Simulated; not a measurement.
# Al2O3: the cost of one run

Computed with an electronic-structure code (DFT PBE, scalar-relativistic, plane waves, PAW, unless a step's input says otherwise).

## Step 1: Starting point

The structure is orthorhombic, space group Cmc2_1 (No. 36). Conventional cell: a = 9.671 Å, b = 5.504 Å, c = 4.925 Å, α = 90.00°, β = 90.00°, γ = 90.00°. Around Al (site symmetry 1) lie 4 O at 1.68 to 1.80 Å. O (site symmetry m) is surrounded by 2 Al at 1.68 Å. O (site symmetry 1) has 3 Al at 1.78 to 1.80 Å in its first shell of neighbours.

As a file:

```
Al O
1.0
     4.83556    2.75217    4.92453
     4.83556   -2.75217   -4.92453
    -4.83556    8.25651   -4.92453
Al O
16 24
Direct
  0.98455 0.36596 0.68682
  0.48455 0.36596 0.18682
  0.23455 0.86596 0.43682
  0.73455 0.86596 0.93682
  0.32085 0.70227 0.68682
  0.82085 0.70227 0.18682
  0.57085 0.20227 0.43682
  0.07085 0.20227 0.93682
  0.02003 0.61596 0.97230
  0.52003 0.61596 0.47230
  0.27003 0.11596 0.72230
  0.77003 0.11596 0.22230
  0.35634 0.95227 0.97230
  0.85634 0.95227 0.47230
  0.60634 0.45227 0.72230
  0.10634 0.45227 0.22230
  0.48184 0.25542 0.73726
  0.98184 0.25542 0.23726
  0.73184 0.75542 0.48726
  0.23184 0.75542 0.98726
  0.86574 0.48512 0.79309
  0.36574 0.48512 0.29309
  0.11574 0.98513 0.54309
  0.61574 0.98513 0.04309
  0.30797 0.92735 0.79309
  0.80797 0.92735 0.29309
  0.55797 0.42735 0.54309
  0.05797 0.42735 0.04309
  0.86079 0.73513 0.03814
  0.36079 0.73513 0.53814
  0.11079 0.23513 0.78814
  0.61079 0.23513 0.28814
  0.30302 0.17735 0.03814
  0.80302 0.17735 0.53814
  0.55302 0.67735 0.78814
  0.05302 0.67735 0.28814
  0.88774 0.00542 0.89316
  0.38774 0.00542 0.39316
  0.13774 0.50542 0.64316
  0.63774 0.50542 0.14316
```

The runs take a perfect supercell of 40 atoms; the defect goes to fractional position (0.482, 0.255, 0.737).

## Step 2: The perfect supercell

Input file input.yaml:

```yaml
crystal:
  lattice:
    - [4.835558, 2.752169, 4.924533]
    - [4.835559, -2.752169, -4.924533]
    - [-4.835559, 8.256506, -4.924533]
  atoms:
    - { symbol: Al, position: [0.984547, 0.36596, 0.686816] }
    - { symbol: Al, position: [0.484547, 0.36596, 0.186816] }
    - { symbol: Al, position: [0.234547, 0.86596, 0.436816] }
    - { symbol: Al, position: [0.734547, 0.86596, 0.936816] }
    - { symbol: Al, position: [0.320855, 0.702268, 0.686816] }
    - { symbol: Al, position: [0.820855, 0.702268, 0.186816] }
    - { symbol: Al, position: [0.570855, 0.202268, 0.436816] }
    - { symbol: Al, position: [0.070855, 0.202268, 0.936816] }
    - { symbol: Al, position: [0.020031, 0.61596, 0.972298] }
    - { symbol: Al, position: [0.520031, 0.61596, 0.472298] }
    - { symbol: Al, position: [0.270031, 0.11596, 0.722298] }
    - { symbol: Al, position: [0.770031, 0.11596, 0.222298] }
    - { symbol: Al, position: [0.356339, 0.952268, 0.972298] }
    - { symbol: Al, position: [0.856339, 0.952268, 0.472298] }
    - { symbol: Al, position: [0.606339, 0.452268, 0.722298] }
    - { symbol: Al, position: [0.106339, 0.452268, 0.222298] }
    - { symbol: O, position: [0.481838, 0.255424, 0.737263] }
    - { symbol: O, position: [0.981838, 0.255424, 0.237263] }
    - { symbol: O, position: [0.731838, 0.755424, 0.487263] }
    - { symbol: O, position: [0.231838, 0.755424, 0.987263] }
    - { symbol: O, position: [0.865742, 0.485125, 0.793094] }
    - { symbol: O, position: [0.365742, 0.485125, 0.293094] }
    - { symbol: O, position: [0.115742, 0.985125, 0.543094] }
    - { symbol: O, position: [0.615742, 0.985125, 0.043094] }
    - { symbol: O, position: [0.307969, 0.927352, 0.793094] }
    - { symbol: O, position: [0.807969, 0.927352, 0.293094] }
    - { symbol: O, position: [0.557969, 0.427352, 0.543094] }
    - { symbol: O, position: [0.057969, 0.427352, 0.043094] }
    - { symbol: O, position: [0.860792, 0.735125, 0.038145] }
    - { symbol: O, position: [0.360792, 0.735125, 0.538145] }
    - { symbol: O, position: [0.110792, 0.235125, 0.788145] }
    - { symbol: O, position: [0.610792, 0.235125, 0.288145] }
    - { symbol: O, position: [0.303019, 0.177352, 0.038145] }
    - { symbol: O, position: [0.803019, 0.177352, 0.538145] }
    - { symbol: O, position: [0.553019, 0.677352, 0.788145] }
    - { symbol: O, position: [0.053019, 0.677352, 0.288145] }
    - { symbol: O, position: [0.887737, 0.005424, 0.893161] }
    - { symbol: O, position: [0.387737, 0.005424, 0.393161] }
    - { symbol: O, position: [0.137737, 0.505424, 0.643161] }
    - { symbol: O, position: [0.637737, 0.505424, 0.143161] }
basis:
  ecutwfc: 420
  fft_grid_basis: typed
kpoints:
  mp_grid: { grid: [2, 2, 2] }
hamiltonian:
  xc: pbe
  pseudopotentials: { kind: paw }
scf:
  occupations: { method: gaussian, width: 0.05 }
output:
  forces: true
  stress: false
  eigenvalues: true
  bader: false
  write_density: true
  volumetric_format: npy
```

Command:

```sh
dft run input.yaml --threads 4 --pin off --max-ram 10240MiB --backend cpu --events-out ev --progress --plain --runs-dir out
```

What time and memory should one allow on 4 threads of Arm Neoverse V1, shared host?

About 6.7 s, with a peak of 1.7 GiB.
